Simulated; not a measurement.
# ZnSe₂: energy over volume and cell shape, part 3 of 4

A grid of calculations on ZnSe₂ (Pa-3, No. 205; 12 atoms in the cell), to see where the energy is lowest and how it rises around there.

DFT PBE, scalar-relativistic, plane waves, PAW.

### 4 Reference cell

input.yaml reads:

```yaml
crystal:
  lattice:
    - [6.3635699036, 0.0, 0.0]
    - [0.0, 6.3635699036, 0.0]
    - [0.0, 0.0, 6.3635699036]
  atoms:
    - { symbol: Zn, position: [0.5, 0.5, 0.0] }
    - { symbol: Zn, position: [0.5, 0.0, 0.5] }
    - { symbol: Zn, position: [0.0, 0.5, 0.5] }
    - { symbol: Zn, position: [0.0, 0.0, 0.0] }
    - { symbol: Se, position: [0.108628966, 0.891371034, 0.391371034] }
    - { symbol: Se, position: [0.891371034, 0.391371034, 0.108628966] }
    - { symbol: Se, position: [0.391371034, 0.108628966, 0.891371034] }
    - { symbol: Se, position: [0.608628966, 0.608628966, 0.608628966] }
    - { symbol: Se, position: [0.891371034, 0.108628966, 0.608628966] }
    - { symbol: Se, position: [0.108628966, 0.608628966, 0.891371034] }
    - { symbol: Se, position: [0.608628966, 0.891371034, 0.108628966] }
    - { symbol: Se, position: [0.391371034, 0.391371034, 0.391371034] }
basis:
  ecutwfc: 520.0
kpoints:
  mp_grid: { grid: [6, 6, 6] }
hamiltonian:
  xc: pbe
  pseudopotentials: { kind: paw, paw: { folder: soft_1 } }
scf:
  occupations: { method: gaussian, width: 0.05 }
output:
  forces: true
  stress: true
  eigenvalues: true
  write_density: true
  write_potential: true
  elf: true
  volumetric_format: npy
```

Command:

```
dft run input.yaml --threads 4 --pin off --max-ram 8192MiB --backend cpu --events-out ev --progress --plain --runs-dir out
```

Output, shortened:

```text
Warning: RAYON_NUM_THREADS=4 ignored (pool sized by the plan → 4); use --threads N
[...]
Pseudopotentials: kind: paw
Pseudopotential: Zn, paw, valence charge 12, recommended cutoff 420 eV (normal), <dir>
Pseudopotential: Se, paw, valence charge 16, recommended cutoff 420 eV (normal), <dir>
Functional definition: PBE
[...]
Crystal: 12 atoms, lattice volume = 257.693 Å³
[...]
  atom   5  Se     0.00197081    -0.00197081    -0.00197081
  atom   6  Se    -0.00197081    -0.00197081     0.00197081
  atom   7  Se    -0.00197081     0.00197081    -0.00197081
  atom   8  Se     0.00197081     0.00197081     0.00197081
[...]
--- Stress (GPa, compression-positive) ---
       -0.002216       0.000000       0.000000
        0.000000      -0.002216       0.000000
        0.000000       0.000000      -0.002216
  P = ⅓ Tr σ = -0.0022 GPa (-0.022 kbar)
--- Band table (eV; the first three rows and the last of 24) ---
[...]
```

Run time: 17 s. Hardware: 4 threads of AMD EPYC 7B13 (Zen 3), shared host; peak memory 1.5 GiB.

Density in a lattice plane of the grid's cell (edges 6.36 and 6.36 Å, at 0.000 of the third edge), which holds Zn.

Ten even steps from ' ' (0.06 e/Å³) to '@' (46.62 e/Å³):
```
--..                                          ..
                                                
                                                
                                                
                                                
                                                
                                                
                                                
                      ..--..                    
                      ==@@==                    
                      ..--..                    
                                                
                                                
                                                
                                                
                                                
                                                
                                                
--..                                          ..
@@==                                          ==
```
Columns run along the first of these edges and rows up along the second, over one cell in 24 and 20 even steps from the bottom left corner. Atoms in the plane (fractional): Zn at (0.50, 0.50), Zn at (0.00, 0.00).

ELF in the same plane.

Ten even steps from '0' (0.00) to '9' (0.83):
```
000125999878876665421100
011136999878764322111111
111136999988863100012221
321125899999863100145654
742002589999742002589999
863100145654321125899999
863100012221111136999988
764322111111011136999878
876665421100000125999878
887788742100000124788778
887899952100000112456667
787899963111011111122346
888999963111112221000136
899999852112345654100136
799998520024799998520024
345654100136899999852112
112221000136888999963111
011111122346787899963111
000112456667887899952100
000124788778887788742100
```
Columns run along the first of these edges and rows up along the second, over one cell in 24 and 20 even steps from the bottom left corner. Atoms in the plane (fractional): Zn at (0.50, 0.50), Zn at (0.00, 0.00).

Both are smooth fields of the valence electrons: close to the nuclei they are not physical.

The highest ELF values outside the cores: 0.86 on the Se–Zn line, 1.0 Å from Se; 0.72 on the Se–Se line, 1.2 Å from Se.

### 5 Variant: dr2_threshold 1.0e-05, ecutwfc left out

Edit input.yaml of step 4 so:

```diff
@@ -18,4 +18,2 @@
     - { symbol: Se, position: [0.391371034, 0.391371034, 0.391371034] }
-basis:
-  ecutwfc: 520.0
 kpoints:
@@ -27,9 +25,6 @@
   occupations: { method: gaussian, width: 0.05 }
+  convergence: { dr2_threshold: 1.0e-05 }
 output:
   forces: true
+  eigenvalues: true
   stress: true
-  eigenvalues: true
-  write_density: true
-  write_potential: true
-  elf: true
-  volumetric_format: npy
```

Command:

```
dft run input.yaml --threads 4 --pin off --max-ram 8192MiB --backend cpu --events-out ev --progress --plain --runs-dir out
```

Output, shortened:

```text
Warning: scf.convergence.dr2_threshold = 1e-5 eV is looser than this run's default, which is 1e-7 eV or tighter. The error in the forces grows as the threshold's square root, so leave the key out unless less accurate forces are enough
Warning: output.stress: scf.convergence.dr2_threshold = 1e-5 eV is looser than the 1.2e-9 eV advised for a printed stress (1e-10 eV for each atom of the cell: 12). What an SCF threshold leaves in a stress goes as its square root, and in the free energy as the threshold itself, and one [...]
Warning: RAYON_NUM_THREADS=4 ignored (pool sized by the plan → 4); use --threads N
[...]
Pseudopotentials: kind: paw
[...]
Fermi energy:    9.005909 eV
[...]
--- Forces (eV/Å), atoms counted from 1 ---
  atom   1  Zn     0.00000000    -0.00000000    -0.00000000
  atom   2  Zn     0.00000000    -0.00000000     0.00000000
  atom   3  Zn     0.00000000    -0.00000000     0.00000000
  atom   4  Zn     0.00000000    -0.00000000    -0.00000000
  atom   5  Se     0.00193388    -0.00193388    -0.00193388
  atom   6  Se    -0.00193388    -0.00193388     0.00193388
  atom   7  Se    -0.00193388     0.00193388    -0.00193388
  atom   8  Se     0.00193388     0.00193388     0.00193388
[...]
--- Stress (GPa, compression-positive) ---
        0.005660       0.000000       0.000000
        0.000000       0.005660       0.000000
        0.000000       0.000000       0.005660
  P = ⅓ Tr σ = 0.0057 GPa (0.057 kbar)
--- Band table (eV; the first three rows and the last of 24) ---
[...]
```

Run time: 9 s. Hardware: 4 threads of AMD EPYC 7B13 (Zen 3), shared host; peak memory 1.2 GiB.

| run | ending | energy change | pressure (GPa) | gap (eV) | force (eV/Å) | cycles | time |
| --- | --- | --- | --- | --- | --- | --- | --- |
| step 4 | converged | 0 | 0.0 | 0.72 | 0.00 | 10 | 17 s |
| variant | converged | +1.6 meV/atom | 0.0 | 0.72 | 0.00 | 8 | 9 s |

Changing the convergence setting and cutoff moves the energy by +1.6 meV/atom.

### 6 The grid

The energy is mapped over volume and the cell's shape.

The axes are (1) volume per atom: 5 values from 18.04 to 24.91 Å³; (2) c/a of the conventional cell: 5 values from 0.886 to 1.128.

Nothing else is relaxed (fractional coordinates fixed). Energies count from the relaxed crystal. Points are written as (first, second).

Of the runs on the grid, 8 are shown in the steps below; the others differ only in the two coordinates.

### 7 Grid point (21.47 Å³, 0.886)

Edit input.yaml of step 4 so:

```diff
@@ -2,5 +2,5 @@
   lattice:
-    - [6.3635699036, 0.0, 0.0]
-    - [0.0, 6.3635699036, 0.0]
-    - [0.0, 0.0, 6.3635699036]
+    - [6.6245681166, 0.0, 0.0]
+    - [0.0, 6.6245681166, 0.0]
+    - [0.0, 0.0, 5.8720171786]
   atoms:
@@ -31,5 +31 @@
   eigenvalues: true
-  write_density: true
-  write_potential: true
-  elf: true
-  volumetric_format: npy
```

Command:

```
dft run input.yaml --threads 4 --pin off --max-ram 8192MiB --backend cpu --events-out ev --progress --plain --runs-dir out
```

Output, shortened:

```text
Warning: RAYON_NUM_THREADS=4 ignored (pool sized by the plan → 4); use --threads N
[...]
Pseudopotentials: kind: paw
Pseudopotential: Zn, paw, valence charge 12, recommended cutoff 420 eV (normal), <dir>
Pseudopotential: Se, paw, valence charge 16, recommended cutoff 420 eV (normal), <dir>
Functional definition: PBE
[...]
Crystal: 12 atoms, lattice volume = 257.693 Å³
[...]
  atom   5  Se    -0.11725061     0.16209070    -0.09262431
  atom   6  Se     0.11725061     0.16209070     0.09262431
  atom   7  Se     0.11725061    -0.16209070    -0.09262431
  atom   8  Se    -0.11725061    -0.16209070     0.09262431
[...]
--- Stress (GPa, compression-positive) ---
       -0.435194       0.000000       0.000000
        0.000000      -0.310657       0.000000
        0.000000       0.000000       3.869694
  P = ⅓ Tr σ = 1.0413 GPa (10.413 kbar)
--- Band table (eV; the first three rows and the last of 64) ---
[...]
```

It took 36 s on 4 threads of AMD EPYC 7B13 (Zen 3), shared host; peak memory 2.1 GiB.

Energy on the map's scale: 21 meV/atom.

### 8 Point (21.47 Å³, 1.128)

Edit input.yaml of step 7 so:

```diff
@@ -2,5 +2,5 @@
   lattice:
-    - [6.6245681166, 0.0, 0.0]
-    - [0.0, 6.6245681166, 0.0]
-    - [0.0, 0.0, 5.8720171786]
+    - [6.1127803047, 0.0, 0.0]
+    - [0.0, 6.1127803047, 0.0]
+    - [0.0, 0.0, 6.8964387398]
   atoms:
```

Command:

```
dft run input.yaml --threads 4 --pin off --max-ram 8192MiB --backend cpu --events-out ev --progress --plain --runs-dir out
```

Output, shortened:

```text
Warning: RAYON_NUM_THREADS=4 ignored (pool sized by the plan → 4); use --threads N
[...]
Pseudopotentials: kind: paw
Pseudopotential: Zn, paw, valence charge 12, recommended cutoff 420 eV (normal), <dir>
Pseudopotential: Se, paw, valence charge 16, recommended cutoff 420 eV (normal), <dir>
Functional definition: PBE
[...]
Crystal: 12 atoms, lattice volume = 257.693 Å³
[...]
  atom   5  Se    -0.07319536    -0.05799471     0.15250347
  atom   6  Se     0.07319536    -0.05799471    -0.15250347
  atom   7  Se     0.07319536     0.05799471     0.15250347
  atom   8  Se    -0.07319536     0.05799471    -0.15250347
[...]
--- Stress (GPa, compression-positive) ---
        2.214973      -0.000000      -0.000000
       -0.000000       2.320576      -0.000000
       -0.000000      -0.000000      -1.700049
  P = ⅓ Tr σ = 0.9452 GPa (9.452 kbar)
--- Band table (eV; the first three rows and the last of 64) ---
[...]
```

Run time: 32 s. Hardware: 4 threads of AMD EPYC 7B13 (Zen 3), shared host; peak memory 2.1 GiB.

Energy on the map's scale: 20 meV/atom.

### 9 Grid point (21.47 Å³, 1.062)

Edit input.yaml of step 8 so:

```diff
@@ -2,5 +2,5 @@
   lattice:
-    - [6.1127803047, 0.0, 0.0]
-    - [0.0, 6.1127803047, 0.0]
-    - [0.0, 0.0, 6.8964387398]
+    - [6.2370469928, 0.0, 0.0]
+    - [0.0, 6.2370469928, 0.0]
+    - [0.0, 0.0, 6.624367611]
   atoms:
```

Command:

```
dft run input.yaml --threads 4 --pin off --max-ram 8192MiB --backend cpu --events-out ev --progress --plain --runs-dir out
```

Output, shortened:

```text
Warning: RAYON_NUM_THREADS=4 ignored (pool sized by the plan → 4); use --threads N
[...]
Pseudopotentials: kind: paw
Pseudopotential: Zn, paw, valence charge 12, recommended cutoff 420 eV (normal), <dir>
Pseudopotential: Se, paw, valence charge 16, recommended cutoff 420 eV (normal), <dir>
Functional definition: PBE
[...]
Crystal: 12 atoms, lattice volume = 257.693 Å³
[...]
  atom   5  Se    -0.00743057    -0.04796620     0.08102115
  atom   6  Se     0.00743057    -0.04796620    -0.08102115
  atom   7  Se     0.00743057     0.04796620     0.08102115
  atom   8  Se    -0.00743057     0.04796620    -0.08102115
[...]
--- Stress (GPa, compression-positive) ---
        0.845202      -0.000000      -0.000000
       -0.000000       0.860393      -0.000000
       -0.000000      -0.000000      -0.966935
  P = ⅓ Tr σ = 0.2462 GPa (2.462 kbar)
--- Band table (eV; the first three rows and the last of 64) ---
[...]
```

Wall time 30 s (4 threads of AMD EPYC 7B13 (Zen 3), shared host); peak memory 2.1 GiB.

Energy on the map's scale: 4.8 meV/atom.

(Part 3 of 4 ends here.)
